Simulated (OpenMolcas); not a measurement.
# Fe³⁺ among point charges: CASSCF and CASPT2 levels and susceptibility, part 2 of 2

Aim: the splitting of the states of Fe³⁺ in the field of 6 point charges, its lowest levels with spin-orbit coupling and its magnetic susceptibility.

OpenMolcas 26.06; ANO-RCC-VTZP, DKH2, active space 5 electrons in 5 orbitals (3d), orbitals: per spin and parity. Surroundings: 6 point charges of -1 e arranged as an octahedron (Oh), 1.69 Å from the ion. The steps go on from the part before.

## (7) CASPT2: IPEA 0.25, imaginary shift 0.1 (closed shells correlated: 3s 3p)

a.inp reads:

```
>>> COPY JOB001 $Project.JobIph
&CASPT2
Multistate=1 1
Frozen=2 3
IPEA=0.25
Imaginary=0.1
MaxIter=60
WThr=0.0 0.3 0.05
PrWF=0.5
NoMix
>>> COPY JOB002 $Project.JobIph
&CASPT2
Multistate=24 1 2 3 4 5 6 7 8 9 10 11 12 13 14 15 16 17 18 19 20 21 22
23 24
NoMult
Frozen=2 3
IPEA=0.25
Imaginary=0.1
MaxIter=60
WThr=0.0 0.3 0.05
PrWF=0.5
NoMix
>>> COPY JOB003 $Project.JobIph
&CASPT2
Multistate=75 1 2 3 4 5 6 7 8 9 10 11 12 13 14 15 16 17 18 19 20 21 22
23 24 25 26 27 28 29 30 31 32 33 34 35 36 37 38 39 40 41 42 43 44 45 46
47 48 49 50 51 52 53 54 55 56 57 58 59 60 61 62 63 64 65 66 67 68 69 70
71 72 73 74 75
NoMult
Frozen=2 3
IPEA=0.25
Imaginary=0.1
MaxIter=60
WThr=0.0 0.3 0.05
PrWF=0.5
NoMix
```

The run is started by

```bash
$ OMP_NUM_THREADS=1 MOLCAS_MEM=1689 MOLCAS_PROJECT=a pymolcas a.inp > a.log
```

The program printed:

```text
Orbital specifications:
      -----------------------

      Symmetry species                           1   2
                                                ag  au
      Frozen orbitals                            2   3
      Inactive orbitals                          1   3
      Active orbitals                            5   0
      Secondary orbitals                        22  23
      Deleted orbitals                           0   0
      Number of basis functions                 30  29
Type of calculation                        SS-CASPT2
      Fock operator                              state-specific
      IPEA shift                                 0.25
      Real shift                                 0.00
      Imaginary shift                            0.10
      The input orbitals will be transformed to quasi-canonical
Reference energy:       -1275.1249316057
      E2 (Non-variational):      -0.3744067414
      Shift correction:          -0.0000667951
      E2 (Variational):          -0.3744735365
      Total energy:           -1275.4994051422
      Residual norm:              0.0000008251
      Reference weight:           0.95748
      Contributions to the CASPT2 correlation energy
      Active & Virtual Only:         -0.0731743825
      One Inactive Excited:          -0.1973407591
      Two Inactive Excited:          -0.1038915999
::    CASPT2 Root  1     Total energy:  -1275.49940514
Orbital specifications:
      -----------------------

      Symmetry species                           1   2
                                                ag  au
      Frozen orbitals                            2   3
      Inactive orbitals                          1   3
      Active orbitals                            5   0
      Secondary orbitals                        22  23
      Deleted orbitals                           0   0
      Number of basis functions                 30  29
Type of calculation                        SS-CASPT2
      Fock operator                              state-specific
      IPEA shift                                 0.25
      Real shift                                 0.00
      Imaginary shift                            0.10
      The input orbitals will be transformed to quasi-canonical
Reference energy:       -1274.9620885509
      E2 (Non-variational):      -0.3912495703
      Shift correction:          -0.0000805087
      E2 (Variational):          -0.3913300791
      Total energy:           -1275.3534186299
      Residual norm:              0.0000001595
      Reference weight:           0.95443
      Contributions to the CASPT2 correlation energy
      Active & Virtual Only:         -0.0835460693
      One Inactive Excited:          -0.2017983078
      Two Inactive Excited:          -0.1059051932
Reference energy:       -1274.9620885509
      E2 (Non-variational):      -0.3913432945
      Shift correction:          -0.0000804525
      E2 (Variational):          -0.3914237471
      Total energy:           -1275.3535122980
      Residual norm:              0.0000001655
      Reference weight:           0.95440
      Contributions to the CASPT2 correlation energy
      Active & Virtual Only:         -0.0835772429
      One Inactive Excited:          -0.2018457464
      Two Inactive Excited:          -0.1059203053
::    CASPT2 Root  1     Total energy:  -1275.35341863
::    CASPT2 Root  2     Total energy:  -1275.35351230
::    CASPT2 Root  3     Total energy:  -1275.35221516
::    CASPT2 Root  4     Total energy:  -1275.34933430
::    CASPT2 Root  5     Total energy:  -1275.34929549
::    CASPT2 Root  6     Total energy:  -1275.34919573
::    CASPT2 Root  7     Total energy:  -1275.34752009
::    CASPT2 Root  8     Total energy:  -1275.34749689
::    CASPT2 Root  9     Total energy:  -1275.34611750
::    CASPT2 Root 10     Total energy:  -1275.31897140
::    CASPT2 Root 11     Total energy:  -1275.31865095
::    CASPT2 Root 12     Total energy:  -1275.31801289
::    CASPT2 Root 13     Total energy:  -1275.31981449
::    CASPT2 Root 14     Total energy:  -1275.31974105
::    CASPT2 Root 15     Total energy:  -1275.31970541
::    CASPT2 Root 16     Total energy:  -1275.31636078
::    CASPT2 Root 17     Total energy:  -1275.31641087
::    CASPT2 Root 18     Total energy:  -1275.25174258
::    CASPT2 Root 19     Total energy:  -1275.25127303
::    CASPT2 Root 20     Total energy:  -1275.25149838
::    CASPT2 Root 21     Total energy:  -1275.24778484
::    CASPT2 Root 22     Total energy:  -1275.24485139
::    CASPT2 Root 23     Total energy:  -1275.24496059
::    CASPT2 Root 24     Total energy:  -1275.24482116
Orbital specifications:
      -----------------------

      Symmetry species                           1   2
                                                ag  au
      Frozen orbitals                            2   3
      Inactive orbitals                          1   3
      Active orbitals                            5   0
      Secondary orbitals                        22  23
      Deleted orbitals                           0   0
      Number of basis functions                 30  29
Type of calculation                        SS-CASPT2
      Fock operator                              state-specific
      IPEA shift                                 0.25
      Real shift                                 0.00
      Imaginary shift                            0.10
      The input orbitals will be transformed to quasi-canonical
Reference energy:       -1274.8923428003
      E2 (Non-variational):      -0.3924349243
      Shift correction:          -0.0000921619
      E2 (Variational):          -0.3925270862
      Total energy:           -1275.2848698865
      Residual norm:              0.0000005987
      Reference weight:           0.95426
      Contributions to the CASPT2 correlation energy
      Active & Virtual Only:         -0.0831200975
      One Inactive Excited:          -0.2097559245
      Two Inactive Excited:          -0.0995589024
Reference energy:       -1274.8923428003
      E2 (Non-variational):      -0.3926345839
      Shift correction:          -0.0000909513
      E2 (Variational):          -0.3927255352
      Total energy:           -1275.2850683355
      Residual norm:              0.0000006197
      Reference weight:           0.95423
      Contributions to the CASPT2 correlation energy
      Active & Virtual Only:         -0.0831927639
      One Inactive Excited:          -0.2098585192
      Two Inactive Excited:          -0.0995833008
::    CASPT2 Root  1     Total energy:  -1275.28486989
::    CASPT2 Root  2     Total energy:  -1275.28506834
::    CASPT2 Root  3     Total energy:  -1275.28504313
::    CASPT2 Root  4     Total energy:  -1275.28343676
::    CASPT2 Root  5     Total energy:  -1275.28145993
::    CASPT2 Root  6     Total energy:  -1275.28147062
::    CASPT2 Root  7     Total energy:  -1275.28140010
::    CASPT2 Root  8     Total energy:  -1275.28090174
::    CASPT2 Root  9     Total energy:  -1275.28072872
::    CASPT2 Root 10     Total energy:  -1275.28083075
::    CASPT2 Root 11     Total energy:  -1275.27910820
::    CASPT2 Root 12     Total energy:  -1275.27908206
::    CASPT2 Root 13     Total energy:  -1275.27673119
::    CASPT2 Root 14     Total energy:  -1275.26926497
::    CASPT2 Root 15     Total energy:  -1275.26918343
::    CASPT2 Root 16     Total energy:  -1275.26924889
::    CASPT2 Root 17     Total energy:  -1275.26347328
::    CASPT2 Root 18     Total energy:  -1275.26342308
::    CASPT2 Root 19     Total energy:  -1275.25593452
::    CASPT2 Root 20     Total energy:  -1275.25594610
::    CASPT2 Root 21     Total energy:  -1275.25592980
::    CASPT2 Root 22     Total energy:  -1275.24723646
::    CASPT2 Root 23     Total energy:  -1275.24766006
::    CASPT2 Root 24     Total energy:  -1275.24789950
::    CASPT2 Root 25     Total energy:  -1275.24758468
::    CASPT2 Root 26     Total energy:  -1275.23478526
::    CASPT2 Root 27     Total energy:  -1275.23474088
::    CASPT2 Root 28     Total energy:  -1275.23467194
::    CASPT2 Root 29     Total energy:  -1275.23249022
::    CASPT2 Root 30     Total energy:  -1275.23221090
```

This run: 14 s of run time, 1 thread, shared host.

SS-CASPT2: lowest energy less the reference's lowest, -0.3745 hartree; reference weights 0.944 to 0.957.

States without spin-orbit coupling:

```csv
state,degeneracy,E (cm-1),free-ion L (%)
6A1,1,0,S (100)
4T1,3,32122,G (83)
4T2,3,32950,G (99)
4E,2,33337,G (100)
4A1,1,33643,G (100)
4T2,3,39429,D (97)
4T1,3,39694,P (83)
4E,2,40168,D (100)
2T2,3,47058,I (82)
2A2,1,47400,I (89)
2T1,3,47837,I (92)
2T2,3,47974,I (94)
2E,2,48352,I (98)
2A1,1,48871,I (100)
2T2,3,50517,D (57)
2E,2,51787,D (86)
2T1,3,53435,F (87)
4T1,3,54408,F (99)
4A2,1,55224,F (100)
2T2,3,55240,F (47)
2A2,1,55345,F (89)
4T2,3,55862,F (97)
2T1,3,58089,H (87)
2E,2,58612,H (59)
```

With spin-orbit coupling:

```tsv
E (cm-1)	Degeneracy	Label	2S+1	g
0	6		6	
32070	2	Γ7	4	2.29 2.29 2.29
32090	4	Γ8	4	
32120	4	Γ8	4	
32170	2	Γ6	4	2.90 2.90 2.90
32860	2	Γ7	4	1.71 1.71 1.71
32920	4	Γ8	4	
32990	2	Γ6	4	3.98 3.98 3.98
33000	4	Γ8	4	
33330	2	Γ7	4	2.14 2.14 2.14
33340	4	Γ8	4	
33340	2	Γ6	4	1.63 1.63 1.63
33640	4	Γ8	4	
38830	4	Γ8	4	
39120	4	Γ8	4	
39170	2	Γ7	4	1.90 1.90 1.90
39210	2	Γ6	4	0.57 0.57 0.57
39670	2	Γ7	4	3.76 3.76 3.76
39710	4	Γ8	4	
39720	2	Γ6	4	0.51 0.51 0.51
40170	4	Γ8	4	
40290	2	Γ6	4	0.58 0.58 0.58
40520	4	Γ8	4	
40600	2	Γ7	4	2.49 2.49 2.49
```

Powder χT (cm³ K/mol): 4.39 at 2 K, 4.39 at 5 K, 4.39 at 10 K, 4.39 at 20 K, 4.39 at 50 K, 4.39 at 100 K, 4.39 at 150 K, 4.39 at 200 K, 4.39 at 250 K, 4.39 at 300 K.

A ligand-field fit to the states below 45000 cm-1 gives 10Dq = 2567 cm-1, B = 963 cm-1 and C = 4644 cm-1 (C/B = 4.82), with a deviation of 223 cm-1.

## (8) The methods side by side

A. CASSCF
B. SS-CASPT2, IPEA 0.25, imaginary shift 0.1 (closed shells correlated: 3s 3p)

```csv
method,ground state,first gap with spin-orbit (cm-1),χT at 300 K
A,6A1,35693.2,4.39
B,6A1,32068.6,4.39
```

## (9) Summary of results

What follows sums up all 2 parts.

| quantity | value |
| --- | --- |
| method | SS-CASPT2, IPEA 0.25, imaginary shift 0.1 (closed shells correlated: 3s 3p) |
| spin-free ground state | 6A1, 1-fold in its orbital part |
| lowest level | 6-fold |
| next level | 32068.6 cm⁻¹ |
| χT at 300 K | 4.39 cm³ K/mol |
| effective moment at 300 K | 5.92 μB |

Cost by method:

```csv
method,time of its own steps,time with the reference
A. CASSCF,26 s,26 s
"B. SS-CASPT2, IPEA 0.25, imaginary shift 0.1, +3s 3p",14 s,39 s
```

Times are of one thread on a shared host.

The spin-free ground state (6A1) comes to 100 % from free-ion S terms and keeps the highest spin of the shell. χT at 300 K is 4.39, against 4.39 cm³ K/mol for the spin alone, as a half-filled shell (L = 0) has no orbital moment. An active space of the d shell alone favours high spin; real ions in strong fields can be low spin. A ligand-field fit to the states below 45000 cm-1 gives 10Dq = 2567 cm-1, B = 963 cm-1 and C = 4644 cm-1 (C/B = 4.82), with a deviation of 223 cm-1. CASPT2 does not keep the components of a term degenerate, and the means are used. The field of point charges can differ much from that of real complexes. With metal d orbitals alone active, the gaps between spin states are rough; where two lie within a few thousand cm-1, their order is open. Point charges carry no covalency, so the field is a model and not that of real ligands.

Of two timed runs behind this, the shorter took 14 s of wall time and the longer 26 s, on one thread (processor not recorded).
